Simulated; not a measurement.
# C: freezing in a mode

Aim: for C, freeze in mode 12 at growing amplitude.

Program: an electronic-structure code. Level of theory: DFT LDA, scalar-relativistic, plane waves, PAW. These are calculated values, not measurements.

1 further run of the same task is left out (set aside as unsound or not needed). Runs told in other sessions of the task aren't counted.

## 1. The starting structure

It takes space group Im-3m (No. 229, cubic). Conventional cell: a = 4.821 Å, b = 4.821 Å, c = 4.821 Å, α = 90.00°, β = 90.00°, γ = 90.00°. C (site symmetry 3m) is surrounded by 4 C at 1.46 to 1.57 Å.

As a file:

```cif
data_structure
_symmetry_space_group_name_H-M 'Im-3m'
_symmetry_Int_Tables_number 229
_cell_length_a 4.8208
_cell_length_b 4.8208
_cell_length_c 4.8208
_cell_angle_alpha 90.000
_cell_angle_beta 90.000
_cell_angle_gamma 90.000
_cell_volume 112.04
loop_
_atom_site_label
_atom_site_type_symbol
_atom_site_symmetry_multiplicity
_atom_site_Wyckoff_symbol
_atom_site_fract_x
_atom_site_fract_y
_atom_site_fract_z
_atom_site_occupancy
C1 C 16 f 0.83726 0.16274 0.16274 1
```

It goes back to an entry of the Materials Project, which need not be the stable form.

It is the result of an earlier relaxation at this level (volume 7.00 Å³/atom; gap on the mesh: 3.04 eV).

## 2. Zero of energy

Reference values: F = -1938.2294 eV; pressure 0.00 GPa; largest force 0.001 eV/Å; gap on the mesh 3.04 eV. It was computed beforehand with the settings of the runs below.

## 3. Next: freezing in a mode

Mode 12 of the phonon run on this cell, counted from the lowest, is frozen in: each atom moves by x times its row below, so x is the largest displacement.

```
atom      ux      uy      uz
  C1   0.061   0.756  -0.652
  C2   0.061   0.652  -0.756
  C3   0.712   0.105  -0.105
  C4  -0.591   0.000   0.000
  C5  -0.712  -0.105   0.105
  C6  -0.061  -0.652   0.756
  C7  -0.061  -0.756   0.652
  C8   0.591   0.000   0.000
```

## 4. x = -0.120 Å

File input.yaml:

```yaml
crystal:
  lattice:
    - [-2.4103982985, 2.4103982985, 2.4103982985]
    - [2.4103982985, -2.4103982985, 2.4103982985]
    - [2.4103982985, 2.4103982985, -2.4103982985]
  atoms:
    - { symbol: C, position: [0.322869415, 0.014710468, -0.0203311162] }
    - { symbol: C, position: [0.677130585, 0.691841053, 0.6567994688] }
    - { symbol: C, position: [0.0, 0.3103433115, -0.0203311162] }
    - { symbol: C, position: [0.0, 0.014710468, 0.3401815539] }
    - { symbol: C, position: [0.0, 0.6896566885, 0.0203311162] }
    - { symbol: C, position: [0.322869415, 0.308158947, 0.3432005312] }
    - { symbol: C, position: [0.677130585, -0.014710468, 0.0203311162] }
    - { symbol: C, position: [0.0, -0.014710468, 0.6598184461] }
basis:
  ecutwfc: 420
kpoints:
  mp_grid: { grid: [8, 8, 8] }
hamiltonian:
  xc: lda
scf:
  occupations: { method: gaussian, width: 0.05 }
output:
  forces: true
  stress: true
  eigenvalues: true
```

Started as:

```bash
> dft run input.yaml --threads 2 --pin off --max-ram 5120MiB --backend cpu --events-out ev --progress --plain --runs-dir out
```

The program printed (excerpt; [...] marks lines left out):

```text
Warning: RAYON_NUM_THREADS=2 ignored (pool sized by the plan → 2); use --threads N
[...]
Pseudopotentials: kind: paw
Pseudopotential: C, paw, valence charge 4, recommended cutoff 420 eV (normal), C.paw
Functional definition: SPW92
[...]
Crystal: 8 atoms, lattice volume = 56.018 Å³
Basis set: ecut = 420 eV, 1061 PW (Γ)
Bands: 24, of which v1, the nominal top of the filled ones, is band 16 counted from 1 (15 counted from 0)
Symmetry: 4 space group operations
Space group: C2/m (ITA 12), of the structure as read, at distance tolerance 3.8e-5 Å
k-points: 150 of 512
[...]
SCF iter   1: F=—  HF=-1936.477293 eV  |F-HF|=—  |Δ(HF+E_count)|=         —  Δρ=1.69e-2  dr2=1.22e-1  ethr=1.77e-3  ⟨swp⟩=6.6  Hψ=17760  notcnv=0  defer=15
[...]
SCF iter   6: F=-1936.437588 eV  HF=-1936.437588 eV  |F-HF|=2.43e-9  |Δ(HF+E_count)|=   2.65e-7  Δρ=4.67e-6  dr2=5.63e-9  ethr=3.13e-10  ⟨swp⟩=7.9  Hψ=15902  notcnv=0
[...]
SCF converged after 6 iterations
Free energy (F): -1936.437588 eV
[...]
E sigma→0 (E₀):  -1936.437588 eV
Fermi energy:    11.657413 eV
[...]
--- Forces (eV/Å), atoms counted from 1 ---
  atom   1  C      0.31100858     4.77178296    -2.49550779
  atom   2  C      0.31100858     2.49550779    -4.77178296
  atom   3  C      3.67797926     0.42098213    -0.42098213
  atom   4  C     -2.96449941    -0.08271850     0.08271850
  atom   5  C     -3.67797926    -0.42098213     0.42098213
  atom   6  C     -0.31100858    -2.49550779     4.77178296
  atom   7  C     -0.31100858    -4.77178296     2.49550779
  atom   8  C      2.96449941     0.08271850    -0.08271850
[...]
--- Stress (GPa, compression-positive) ---
       -1.027518       1.518304      -1.518304
        1.518304       5.130841       1.376557
       -1.518304       1.376557       5.130841
  P = ⅓ Tr σ = 3.0781 GPa (30.781 kbar)
--- Band table (eV; the first three rows and the last of 150) ---
  k-point 0: bands = ["-11.5087", "-4.3580", "-3.1122", "-3.0927", "-2.4048", "-1.9821", "-1.9229", "-1.3696", "2.4977", "3.4559", "3.8153", "4.1021", "4.8093", "8.5452", "9.5680", "10.0615", "13.0777", "13.4523", "13.9360", "17.5144", "17.6584", "17.8471", "18.3655"]
[...]
```

It took 1.7 s on 2 threads of AMD EPYC 9R45 (Zen 5), shared host; peak memory 0.47 GiB.

## 5. x = 0.090 Å

File input.yaml:

```yaml
crystal:
  lattice:
    - [-2.4103982985, 2.4103982985, 2.4103982985]
    - [2.4103982985, -2.4103982985, 2.4103982985]
    - [2.4103982985, 2.4103982985, -2.4103982985]
  atoms:
    - { symbol: C, position: [0.3274223391, -0.011032851, 0.0152483371] }
    - { symbol: C, position: [0.6725776609, 0.6615448099, 0.6878259981] }
    - { symbol: C, position: [0.0, 0.3368169167, 0.0152483371] }
    - { symbol: C, position: [0.0, -0.011032851, 0.3144382349] }
    - { symbol: C, position: [0.0, 0.6631830833, -0.0152483371] }
    - { symbol: C, position: [0.3274223391, 0.3384551901, 0.3121740019] }
    - { symbol: C, position: [0.6725776609, 0.011032851, -0.0152483371] }
    - { symbol: C, position: [0.0, 0.011032851, 0.6855617651] }
basis:
  ecutwfc: 420
kpoints:
  mp_grid: { grid: [8, 8, 8] }
hamiltonian:
  xc: lda
scf:
  occupations: { method: gaussian, width: 0.05 }
output:
  forces: true
  stress: true
  eigenvalues: true
```

Started as:

```bash
> dft run input.yaml --threads 2 --pin off --max-ram 5120MiB --backend cpu --events-out ev --progress --plain --runs-dir out
```

The program printed (excerpt; [...] marks lines left out):

```text
Warning: RAYON_NUM_THREADS=2 ignored (pool sized by the plan → 2); use --threads N
[...]
[... 3 set-up lines as earlier in the session ...]
[...]
Crystal: 8 atoms, lattice volume = 56.018 Å³
Basis set: ecut = 420 eV, 1061 PW (Γ)
Bands: 24, of which v1, the nominal top of the filled ones, is band 16 counted from 1 (15 counted from 0)
[... 2 set-up lines as earlier in the session ...]
k-points: 150 of 512
[...]
SCF iter   1: F=—  HF=-1937.299431 eV  |F-HF|=—  |Δ(HF+E_count)|=         —  Δρ=1.61e-2  dr2=1.14e-1  ethr=1.77e-3  ⟨swp⟩=6.8  Hψ=17934  notcnv=0  defer=12
[...]
SCF iter   6: F=-1937.262690 eV  HF=-1937.262690 eV  |F-HF|=1.20e-9  |Δ(HF+E_count)|=   2.21e-7  Δρ=3.71e-6  dr2=3.74e-9  ethr=3.13e-10  ⟨swp⟩=7.4  Hψ=15204  notcnv=0
[...]
SCF converged after 6 iterations
Free energy (F): -1937.262690 eV
[...]
E sigma→0 (E₀):  -1937.262690 eV
Fermi energy:    11.465250 eV
[...]
--- Forces (eV/Å), atoms counted from 1 ---
  atom   1  C     -0.20640033    -2.34137342     2.93950866
  atom   2  C     -0.20640033    -2.93950866     2.34137342
  atom   3  C     -2.53708308    -0.43432693     0.43432693
  atom   4  C      2.17681358    -0.00758422     0.00758422
  atom   5  C      2.53708308     0.43432693    -0.43432693
  atom   6  C      0.20640033     2.93950866    -2.34137342
  atom   7  C      0.20640033     2.34137342    -2.93950866
  atom   8  C     -2.17681358     0.00758422    -0.00758422
[...]
--- Stress (GPa, compression-positive) ---
       -0.917847      -1.306139       1.306139
       -1.306139       2.642666       1.173585
        1.306139       1.173585       2.642666
  P = ⅓ Tr σ = 1.4558 GPa (14.558 kbar)
--- Band table (eV; the first three rows and the last of 150) ---
[... band rows left out ...]
[...]
```

Run time: 1.7 s. Hardware: 2 threads of AMD EPYC 9R45 (Zen 5), shared host; peak memory 0.46 GiB.

## 6. x = -0.060 Å

File input.yaml:

```yaml
crystal:
  lattice:
    - [-2.4103982985, 2.4103982985, 2.4103982985]
    - [2.4103982985, -2.4103982985, 2.4103982985]
    - [2.4103982985, 2.4103982985, -2.4103982985]
  atoms:
    - { symbol: C, position: [0.3241702505, 0.007355234, -0.0101655581] }
    - { symbol: C, position: [0.6758297495, 0.6831849836, 0.6656641914] }
    - { symbol: C, position: [0.0, 0.3179071987, -0.0101655581] }
    - { symbol: C, position: [0.0, 0.007355234, 0.3328263199] }
    - { symbol: C, position: [0.0, 0.6820928013, 0.0101655581] }
    - { symbol: C, position: [0.3241702505, 0.3168150164, 0.3343358086] }
    - { symbol: C, position: [0.6758297495, -0.007355234, 0.0101655581] }
    - { symbol: C, position: [0.0, -0.007355234, 0.6671736801] }
basis:
  ecutwfc: 420
kpoints:
  mp_grid: { grid: [8, 8, 8] }
hamiltonian:
  xc: lda
scf:
  occupations: { method: gaussian, width: 0.05 }
output:
  forces: true
  stress: true
  eigenvalues: true
```

Started as:

```bash
> dft run input.yaml --threads 2 --pin off --max-ram 5120MiB --backend cpu --events-out ev --progress --plain --runs-dir out
```

The program printed (excerpt; [...] marks lines left out):

```text
[...]
SCF converged after 6 iterations
Free energy (F): -1937.783992 eV
[...]
E sigma→0 (E₀):  -1937.783992 eV
Fermi energy:    11.408637 eV
[...]
--- Forces (eV/Å), atoms counted from 1 ---
  atom   1  C      0.15800246     2.17063890    -1.45276895
  atom   2  C      0.15800246     1.45276895    -2.17063890
  atom   3  C      1.84830050     0.24041863    -0.24041863
  atom   4  C     -1.51281614    -0.01612292     0.01612292
  atom   5  C     -1.84830050    -0.24041863     0.24041863
  atom   6  C     -0.15800246    -1.45276895     2.17063890
  atom   7  C     -0.15800246    -2.17063890     1.45276895
  atom   8  C      1.51281614     0.01612292    -0.01612292
[...]
--- Stress (GPa, compression-positive) ---
       -0.364491       0.665608      -0.665608
        0.665608       1.262413       0.280074
       -0.665608       0.280074       1.262413
  P = ⅓ Tr σ = 0.7201 GPa (7.201 kbar)
--- Band table (eV; the first three rows and the last of 150) ---
  k-point 0: bands = ["-11.4556", "-3.7682", "-3.1660", "-2.7871", "-2.6347", "-2.1042", "-2.0906", "-1.7746", "3.0254", "3.5109", "4.1164", "4.1967", "4.1971", "8.8833", "9.3565", "9.6128", "13.4017", "13.6004", "13.8766", "17.4612", "18.0546", "18.1106", "18.3256"]
[...]
```

It took 1.7 s on 2 threads of AMD EPYC 9R45 (Zen 5), shared host; peak memory 0.47 GiB.

## 7. x = 0.030 Å

File input.yaml:

```yaml
crystal:
  lattice:
    - [-2.4103982985, 2.4103982985, 2.4103982985]
    - [2.4103982985, -2.4103982985, 2.4103982985]
    - [2.4103982985, 2.4103982985, -2.4103982985]
  atoms:
    - { symbol: C, position: [0.3261215036, -0.003677617, 0.005082779] }
    - { symbol: C, position: [0.6738784964, 0.6702008794, 0.6789612754] }
    - { symbol: C, position: [0.0, 0.3292530295, 0.005082779] }
    - { symbol: C, position: [0.0, -0.003677617, 0.3217934689] }
    - { symbol: C, position: [0.0, 0.6707469705, -0.005082779] }
    - { symbol: C, position: [0.3261215036, 0.3297991206, 0.3210387246] }
    - { symbol: C, position: [0.6738784964, 0.003677617, -0.005082779] }
    - { symbol: C, position: [0.0, 0.003677617, 0.6782065311] }
basis:
  ecutwfc: 420
kpoints:
  mp_grid: { grid: [8, 8, 8] }
hamiltonian:
  xc: lda
scf:
  occupations: { method: gaussian, width: 0.05 }
output:
  forces: true
  stress: true
  eigenvalues: true
```

Started as:

```bash
> dft run input.yaml --threads 2 --pin off --max-ram 5120MiB --backend cpu --events-out ev --progress --plain --runs-dir out
```

The program printed (excerpt; [...] marks lines left out):

```text
Warning: RAYON_NUM_THREADS=2 ignored (pool sized by the plan → 2); use --threads N
[...]
[... 3 set-up lines as earlier in the session ...]
[...]
Crystal: 8 atoms, lattice volume = 56.018 Å³
Basis set: ecut = 420 eV, 1061 PW (Γ)
Bands: 24, of which v1, the nominal top of the filled ones, is band 16 counted from 1 (15 counted from 0)
[... 2 set-up lines as earlier in the session ...]
k-points: 150 of 512
[...]
SCF iter   1: F=—  HF=-1938.148116 eV  |F-HF|=—  |Δ(HF+E_count)|=         —  Δρ=1.46e-2  dr2=8.30e-2  ethr=1.77e-3  ⟨swp⟩=7.2  Hψ=18325  notcnv=0  defer=10
[...]
SCF iter   7: F=-1938.120068 eV  HF=-1938.120068 eV  |F-HF|=8.70e-10  |Δ(HF+E_count)|=   1.40e-8  Δρ=1.05e-5  dr2=3.57e-8  ethr=3.13e-10  ⟨swp⟩=7.3  Hψ=16449  notcnv=0
[...]
SCF converged after 7 iterations
Free energy (F): -1938.120068 eV
[...]
E sigma→0 (E₀):  -1938.120068 eV
Fermi energy:    11.230621 eV
[...]
--- Forces (eV/Å), atoms counted from 1 ---
  atom   1  C     -0.07487080    -0.90230351     0.88215562
  atom   2  C     -0.07487080    -0.88215562     0.90230351
  atom   3  C     -0.89333704    -0.13736549     0.13736549
  atom   4  C      0.74708340    -0.00182940     0.00182940
  atom   5  C      0.89333704     0.13736549    -0.13736549
  atom   6  C      0.07487080     0.88215562    -0.90230351
  atom   7  C      0.07487080     0.90230351    -0.88215562
  atom   8  C     -0.74708340     0.00182940    -0.00182940
[...]
--- Stress (GPa, compression-positive) ---
       -0.109840      -0.362479       0.362479
       -0.362479       0.302796       0.157156
        0.362479       0.157156       0.302796
  P = ⅓ Tr σ = 0.1653 GPa (1.653 kbar)
--- Band table (eV; the first three rows and the last of 150) ---
[... band rows left out ...]
[...]
```

It took 1.8 s on 2 threads of AMD EPYC 9R45 (Zen 5), shared host; peak memory 0.47 GiB.

(Continued in part 2 of 2.)
